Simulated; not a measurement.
The system is Sc2C.

```
CELL_PARAMETERS angstrom
3.33284 0.00000 0.00000
-1.66642 2.88632 0.00000
0.00000 0.00000 5.64987
ATOMIC_POSITIONS crystal
Sc 0.33333 0.66667 0.28244
Sc 0.66667 0.33333 0.71756
C 0.00000 0.00000 0.50000
```

The cell comes from a database or a generator and needn't be the stable form of this composition.

```yaml
Program: an electronic-structure code
Task: single point
Functional: PBE
Potentials_or_basis: built-in PAW
Cutoff: "420 eV (not typed: the program's choice for these potentials)"
k_mesh: 9 × 9 × 5
Occupations: fermi-dirac, width 0.05 eV
Spin: no spin polarisation
```

On this cell: pressure -0.5 GPa; largest force 0.069 eV/Å; band gap on the k mesh none (metal or under the smearing width).

The same run follows on a disturbed copy (atoms moved at random, drawn with an rms of 0.05 Å):

```xyz
3
Lattice="3.3328 0.0000 0.0000 -1.6664 2.8863 0.0000 0.0000 0.0000 5.6499" Properties=species:S:1:pos:R:3 pbc="T T T"
Sc   -0.0054    1.9416    1.5448
Sc    1.6781    0.9288    4.0021
C     0.0008    0.0153    2.7927
```

Problem. What does the disturbed cell give?

Solution. The energy (extrapolated to zero smearing) moves by +2.7 meV/atom; pressure -0.4 GPa; largest force 0.259 eV/Å; band gap on the k mesh none (metal or under the smearing width).

Forces on the atoms (eV/Å):
```
Sc   0.046 -0.095  0.131
Sc  -0.071  0.246  0.039
C    0.025 -0.151 -0.170
```

Stress tensor (GPa, compression positive):
```
-0.59 -0.02 -0.41
-0.02 -0.76  1.17
-0.41  1.17  0.13
```

Of two timed runs behind this (PBE single point; inputs of 3 atoms), the shorter took 1.9 s of wall time and the longer 14 s, on one thread of Intel Xeon at 2.3 GHz. Launch command: `dft run input.yaml --threads 1 --pin off --max-ram 3584MiB --backend cpu --events-out ev --progress --plain --runs-dir out`. The hosts were shared, and the program was a development build.
